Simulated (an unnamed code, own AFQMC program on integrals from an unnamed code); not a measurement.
# ZnH (quartet): AFQMC on the coupled-cluster ladder as a fragment species, def2-TZVP, part 2 of 2

unnamed code, Gaussian basis, and an in-house AFQMC program on its integrals; all values are calculated; def2-TZVP, frozen cores. Earlier steps stand in the parts before.

**10. CCSD(T) on UHF**

in.yaml

```yaml
crystal:
  periodic: [false, false, false]
  atoms:
    - {symbol: Zn, position_ang: [0.708547, 0.512790, -0.777835]}
    - {symbol: H, position_ang: [0.148553, 1.316310, 3.092735]}
basis:
  gaussian: {orbitals: def2-TZVPP}
magnetization: {spin_polarized: true, initial_magnetization: 3}
correlation: {method: ccsd_t, electrons: outside_noble_gas}
```

On the command line:

```console
dft run in.yaml --threads 1 --pin off --events-out ev --progress --plain --max-ram 24576MiB --backend cuda --devices 0, --max-vram 18GiB
```

Output:

```text
Functional definition: HF
  name "HF"
  cite "Fock, Z. Phys. 61, 126 (1930) doi:10.1007/BF01340294"
  parent pbe
  exchange = exact_x
  correlation = 0
517 factors; integrals over basis functions are off by at most 1.2e-3 eV
mean field evaluation 1: about -48387.2975 eV, gradient 4.0e0 eV
mean field evaluation 2: about -48387.3136 eV, gradient 4.0e0 eV
mean field evaluation 4: about -48387.5772 eV, gradient 1.2e0 eV
mean field evaluation 8: about -48387.6051 eV, gradient 3.0e-4 eV
mean field evaluation 16: about -48387.5527 eV, gradient 1.2e0 eV
mean field evaluation 32: about -48380.6980 eV, gradient 5.0e-1 eV
mean field evaluation 64: about -48380.6418 eV, gradient 8.1e-4 eV
mean field evaluation 96: about -48386.6604 eV, gradient 1.9e1 eV
mean field evaluation 128: about -48387.5373 eV, gradient 2.9e-1 eV
mean field evaluation 160: about -48387.6051 eV, gradient 3.2e-6 eV
mean field evaluation 192: about -48380.7008 eV, gradient 1.2e0 eV
mean field evaluation 224: about -48380.5155 eV, gradient 2.9e-1 eV
mean field evaluation 256: about -48387.6051 eV, gradient 5.1e-3 eV
mean field evaluation 288: about -48387.5287 eV, gradient 6.6e-3 eV
mean field evaluation 320: about -48377.7639 eV, gradient 2.5e-2 eV
mean field evaluation 352: about -48380.6918 eV, gradient 8.5e-1 eV
mean field evaluation 384: about -48380.5147 eV, gradient 3.9e-1 eV
mean field evaluation 416: about -48378.0227 eV, gradient 1.3e0 eV
mean field -48387.60514459 eV, -1778.2116907670 hartree, gradient 3.2e-6 eV, S^2 3.752168; 14 other end points of the search recorded, 0 dependent functions left out
determinant -48387.60514459 eV, -1778.2116907670 hartree, with singles and doubles -48398.86914500 eV, -1778.6256351469 hartree
determinant -48387.52874244 eV, -1778.2088830397 hartree, with singles and doubles -48398.80247291 eV, -1778.6231849930 hartree
determinant -48380.69544700 eV, -1777.9577640640 hartree, with singles and doubles -48391.04166633 eV, -1778.3379806114 hartree
determinant -48380.64175430 eV, -1777.9557908939 hartree, with singles and doubles -48390.99725684 eV, -1778.3363485930 hartree
determinant -48387.60514459 eV, -1778.2116907670 hartree, with singles and doubles -48398.76638019 eV, -1778.6218586098 hartree
determinant -48387.52874244 eV, -1778.2088830397 hartree, with singles and doubles -48398.69819910 eV, -1778.6193530010 hartree
9 core orbitals not correlated: weight in the atoms' cores, before any rotation towards them, 1.000 or more for the frozen orbitals, at most 0.000 for the correlated occupied ones
reference -48387.60514459 eV, -1778.2116907670 hartree; 8, 5 occupied and 61, 64 virtual orbitals, 517 factors
second order -12.29537499 eV of doubles, -0.00000000 eV of singles
cycle   1  -11.16122924 eV  change    6.4e-6 eV  update   3.0e-6
perturbative correction -0.28523233 eV, -0.0104820946 hartree
Total energy: -48399.05160615 eV, -1778.6323404707 hartree
```

Run time: 15 s. Hardware: 1 × NVIDIA H100 80GB HBM3 with 1 thread of AMD EPYC 7R13 (Zen 3), shared host; peak host memory 1.6 GiB.

From the report: ⟨S²⟩ of the determinant 3.752 (pure quartet: 3.75); correlation -11.4465 eV; T1 0.012; largest double amplitude 0.03.

**11. CCSD(T) on UHF**

in.yaml: that of step 10 with these lines changed.

```diff
@@ -6,3 +6,3 @@
 basis:
-  gaussian: {orbitals: def2-TZVPP}
+  gaussian: {orbitals: "def2-QZVPP.json"}
 magnetization: {spin_polarized: true, initial_magnetization: 3}
```

Same command.

Output:

```text
Functional definition: HF
  name "HF"
  cite "Fock, Z. Phys. 61, 126 (1930) doi:10.1007/BF01340294"
  parent pbe
  exchange = exact_x
  correlation = 0
864 factors; integrals over basis functions are off by at most 7.1e-4 eV
mean field evaluation 1: about -48388.2953 eV, gradient 4.1e0 eV
mean field evaluation 2: about -48388.2983 eV, gradient 4.1e0 eV
mean field evaluation 4: about -48388.6720 eV, gradient 1.3e0 eV
mean field evaluation 8: about -48388.7270 eV, gradient 4.0e-4 eV
mean field evaluation 16: about -48388.6672 eV, gradient 1.3e0 eV
mean field evaluation 32: about -48388.6505 eV, gradient 2.9e-5 eV
mean field evaluation 64: about -48388.7262 eV, gradient 4.4e-1 eV
mean field evaluation 96: about -48388.6505 eV, gradient 5.2e-2 eV
mean field evaluation 128: about -48388.7270 eV, gradient 2.7e-3 eV
mean field evaluation 160: about -48388.6505 eV, gradient 2.2e-6 eV
mean field -48388.72699581 eV, -1778.2529180389 hartree, gradient 3.7e-6 eV, S^2 3.752170; 10 other end points of the search recorded, 0 dependent functions left out
determinant -48388.72699581 eV, -1778.2529180389 hartree, with singles and doubles -48400.72353293 eV, -1778.6937826465 hartree
determinant -48388.65051125 eV, -1778.2501072829 hartree, with singles and doubles -48400.65687601 eV, -1778.6913330497 hartree
determinant -48385.39334909 eV, -1778.1304087814 hartree, with singles and doubles -48397.44409614 eV, -1778.5732655674 hartree
determinant -48388.72699581 eV, -1778.2529180389 hartree, with singles and doubles -48400.66373173 eV, -1778.6915849928 hartree
determinant -48388.65051125 eV, -1778.2501072829 hartree, with singles and doubles -48400.59847017 eV, -1778.6891866747 hartree
9 core orbitals not correlated: weight in the atoms' cores, before any rotation towards them, 1.000 or more for the frozen orbitals, at most 0.000 for the correlated occupied ones
reference -48388.72699581 eV, -1778.2529180389 hartree; 8, 5 occupied and 113, 116 virtual orbitals, 864 factors
second order -13.12616254 eV of doubles, -0.00000000 eV of singles
cycle   1  -11.93673408 eV  change    1.8e-6 eV  update   1.8e-6
perturbative correction -0.37181623 eV, -0.0136639945 hartree
Total energy: -48401.03554613 eV, -1778.7052489199 hartree
```

It took 14 s on 1 × NVIDIA H100 80GB HBM3 with 1 thread of AMD EPYC 7R13 (Zen 3), shared host; peak host memory 1.6 GiB.

From the report: ⟨S²⟩ of the determinant 3.752 (pure quartet: 3.75); correlation -12.3086 eV; T1 0.015; largest double amplitude 0.03.

**12. Phaseless AFQMC, CISD trial on UHF**

It reads the integrals that the CCSD(T) run on this determinant wrote.

On the command line:

```console
afqmc ham --method phaseless --trial cisd --walkers 4000 --populations 20 --least-time 60 --time-step 0.005 --steps-per-block 50 --equilibration-blocks 40 --max-blocks 4000 --target-error 0.00021 --factor-cut 1e-05 --start spin_pure --seed 5485 --release-times 0.24,0.51,0.99,1.62,2.4 --release-step 0.03 --release-every 3 --taylor-order 6
```

Output:

```text
orbitals 45  electrons 8 5  factors 321 of 457
reference energy -1778.21166066 Eh
CCSD correlation -0.33764059 Eh in 13 cycles, weight of the determinant in the CISD state 0.9507
energy of the start -1778.549273 Eh
 block  time / (1/Eh)  mean weight  energy / Eh
     1     0.250  1.0002  -1778.550504
     2     0.500  0.9997  -1778.553341
     3     0.750  1.0002  -1778.554654
     4     1.000  1.0000  -1778.554213
     5     1.250  0.9996  -1778.553904
     6     1.500  1.0004  -1778.554473
     7     1.750  1.0003  -1778.555691
     8     2.000  1.0001  -1778.555317
     9     2.250  1.0006  -1778.555129
    10     2.500  1.0000  -1778.554942
    13     3.250  0.9997  -1778.555305
    17     4.250  0.9994  -1778.555693
    21     5.250  0.9998  -1778.554769
    25     6.250  0.9991  -1778.557205
    29     7.250  1.0002  -1778.555859
    33     8.250  0.9997  -1778.555638
    37     9.250  1.0005  -1778.554838
    41    10.250  1.0005  -1778.556276
    45    11.250  1.0002  -1778.554627
    49    12.250  0.9999  -1778.553716
    53    13.250  1.0005  -1778.556034
    57    14.250  0.9992  -1778.556298
    61    15.250  1.0000  -1778.554301
    65    16.250  0.9999  -1778.554622
    69    17.250  1.0005  -1778.554386
    73    18.250  1.0000  -1778.555178
    77    19.250  0.9992  -1778.554867
    81    20.250  0.9999  -1778.555315
    85    21.250  1.0003  -1778.556021
    89    22.250  1.0001  -1778.556247
    93    23.250  1.0008  -1778.555139
    97    24.250  0.9998  -1778.555849
   101    25.250  1.0002  -1778.554913
   105    26.250  1.0006  -1778.554465
   109    27.250  1.0000  -1778.555020
   113    28.250  0.9998  -1778.554886
   117    29.250  0.9996  -1778.555230
   121    30.250  1.0001  -1778.555522
   125    31.250  0.9994  -1778.555491
   129    32.250  0.9999  -1778.557001
   133    33.250  0.9997  -1778.554750
   137    34.250  1.0001  -1778.554699
   141    35.250  1.0000  -1778.555569
   145    36.250  1.0000  -1778.555717
   149    37.250  1.0002  -1778.555623
   153    38.250  0.9996  -1778.555965
   157    39.250  1.0003  -1778.554930
error from the spread of 20 populations
released: time / (1/Eh)  energy / Eh  error  mean overlap
  0.24  -1778.555337  0.000049  0.9958
  0.51  -1778.555292  0.000084  0.9942
  0.99  -1778.555382  0.000077  0.9889
  1.62  -1778.555530  0.000280  0.9833
  2.40  -1778.555190  0.000148  0.9771
energy -1778.555300 +/- 0.000059 Eh
```

Energy -48396.9552 ± 0.0016 eV. Caveats: constraint bias not in the error.

**13. Phaseless AFQMC, single-determinant trial on UHF**

It reads the integrals that the CCSD(T) run on this determinant wrote.

On the command line:

```console
afqmc ham --method phaseless --trial hf --walkers 4000 --populations 20 --least-time 40 --time-step 0.005 --steps-per-block 20 --equilibration-blocks 160 --max-blocks 4000 --target-error 0.0010500000000000002 --factor-cut 1e-05 --start spin_pure --seed 9842 --taylor-order 6
```

Output:

```text
orbitals 45  electrons 8 5  factors 321 of 457
reference energy -1778.21166066 Eh
CCSD correlation -0.33764059 Eh in 13 cycles, weight of the determinant in the CISD state 0.9507
energy of the start -1778.211715 Eh
 block  time / (1/Eh)  mean weight  energy / Eh
     1     0.100  1.0041  -1778.418946
     2     0.200  1.0043  -1778.489068
     3     0.300  1.0026  -1778.515535
     4     0.400  1.0021  -1778.526848
     5     0.500  1.0010  -1778.539220
     6     0.600  1.0018  -1778.543346
     7     0.700  1.0009  -1778.542312
     8     0.800  1.0015  -1778.550124
     9     0.900  0.9993  -1778.548683
    10     1.000  1.0003  -1778.551279
    13     1.300  1.0002  -1778.554189
    19     1.900  0.9997  -1778.555230
    25     2.500  0.9995  -1778.547839
    31     3.100  1.0003  -1778.558775
    37     3.700  0.9997  -1778.551406
    43     4.300  1.0005  -1778.559052
    49     4.900  0.9999  -1778.555151
    55     5.500  1.0000  -1778.563579
    61     6.100  1.0002  -1778.554392
    67     6.700  1.0000  -1778.548295
    73     7.300  0.9998  -1778.556644
    79     7.900  1.0001  -1778.551451
    85     8.500  1.0008  -1778.560529
    91     9.100  0.9997  -1778.565932
    97     9.700  0.9999  -1778.555128
   103    10.300  1.0002  -1778.554032
   109    10.900  0.9998  -1778.558764
   115    11.500  0.9991  -1778.552576
   121    12.100  0.9986  -1778.557719
   127    12.700  1.0004  -1778.557723
   133    13.300  1.0001  -1778.559338
   139    13.900  0.9995  -1778.554157
   145    14.500  0.9995  -1778.559732
   151    15.100  0.9996  -1778.552098
   157    15.700  1.0003  -1778.555449
   163    16.300  0.9998  -1778.547217
   169    16.900  0.9999  -1778.549122
   175    17.500  1.0004  -1778.550479
   181    18.100  1.0000  -1778.560528
   187    18.700  1.0011  -1778.570577
   193    19.300  0.9992  -1778.550952
   199    19.900  1.0006  -1778.555087
   205    20.500  1.0000  -1778.562655
   211    21.100  1.0002  -1778.550614
   217    21.700  0.9994  -1778.555094
   223    22.300  1.0010  -1778.567997
   229    22.900  1.0001  -1778.561753
   235    23.500  1.0003  -1778.553986
error from the spread of 20 populations
energy -1778.555351 +/- 0.001014 Eh
```

Hardware: 1 × NVIDIA H100 80GB HBM3 with 2 threads of AMD EPYC 7R13 (Zen 3), shared host.

Energy -48396.9566 ± 0.0276 eV. Caveats: constraint bias not in the error.

**14. Free-projection AFQMC, CISD trial on UHF**

It reads the integrals that the CCSD(T) run on this determinant wrote.

On the command line:

```console
afqmc ham --method free --trial cisd --walkers 4000 --time-step 0.03 --max-blocks 4000 --target-error 0.00042 --factor-cut 1e-05 --seed 476 --times 0,0.21,0.42,0.81,1.2,1.8,2.4,3 --taylor-order 8
```

Output:

```text
orbitals 45  electrons 8 5  factors 321 of 457
reference energy -1778.21166066 Eh
CCSD correlation -0.33764059 Eh in 13 cycles, weight of the determinant in the CISD state 0.9507
repeat  energy at the last time / Eh  error
    10  -1778.555005  0.000257
    20  -1778.555266  0.000182
    30  -1778.555289  0.000148
time / (1/Eh)  energy / Eh  error  mean overlap
  0.00  -1778.549329  0.000058  1.0518
  0.21  -1778.553667  0.000053  1.0506
  0.42  -1778.554525  0.000056  1.0486
  0.81  -1778.554954  0.000084  1.0455
  1.20  -1778.555186  0.000079  1.0453
  1.80  -1778.555144  0.000086  1.0472
  2.40  -1778.555278  0.000133  1.0443
  3.00  -1778.555268  0.000145  1.0369
energy -1778.555268 +/- 0.000145 Eh
```

Energy -48396.9544 ± 0.0040 eV. Caveats: remainder of the start not in the error.

**15. All levels side by side**

On the UHF determinant, counted from CCSDT(Q) (a yardstick, not exact):

```tsv
level	energy (eV)	from CCSDT(Q) (kcal/mol)	statistical error (kcal/mol)
HF	-48387.6043	+215.67	
MP2	-48397.6980	-17.10	
CCSD	-48396.7920	+3.79	
CCSD(T)	-48396.9652	-0.20	
CCSDT(Q)	-48396.9565	0.00	
Phaseless AFQMC, CISD trial, step 0.005, 4000 walkers	-48396.9552	+0.03	0.04
Phaseless AFQMC, single-determinant trial, step 0.005, 4000 walkers	-48396.9566	0.00	0.64
Free-projection AFQMC, CISD trial, step 0.03, 4000 walkers	-48396.9544	+0.05	0.09
```

The functionals' totals stand on their own zeros and serve differences with other points: PBE -48422.138 eV; r2SCAN -48429.093 eV; PBE0 -48422.864 eV; B3LYP -48430.928 eV; wB97M-V -48426.628 eV; B2PLYP -48421.232 eV.

**16. What came out**

This closing draws on all 2 parts.

```
                                                      quantity                  value
                                  CCSD(T) on UHF from CCSDT(Q)         -0.20 kcal/mol
              Phaseless AFQMC, CISD trial on UHF from CCSDT(Q)  +0.03 ± 0.04 kcal/mol
Phaseless AFQMC, single-determinant trial on UHF from CCSDT(Q)   0.00 ± 0.64 kcal/mol
        Free-projection AFQMC, CISD trial on UHF from CCSDT(Q)  +0.05 ± 0.09 kcal/mol
```

In words: On UHF the phaseless walk with the CISD trial lies +0.03 kcal/mol from CCSDT(Q), within three error bars. Free projection has no constraint; at the last time it gives +0.05 ± 0.09 kcal/mol, and from a start that isn't spin pure other spins can mix in. Error bars are statistical and leave out the constraint, the time step and what remains of the start.
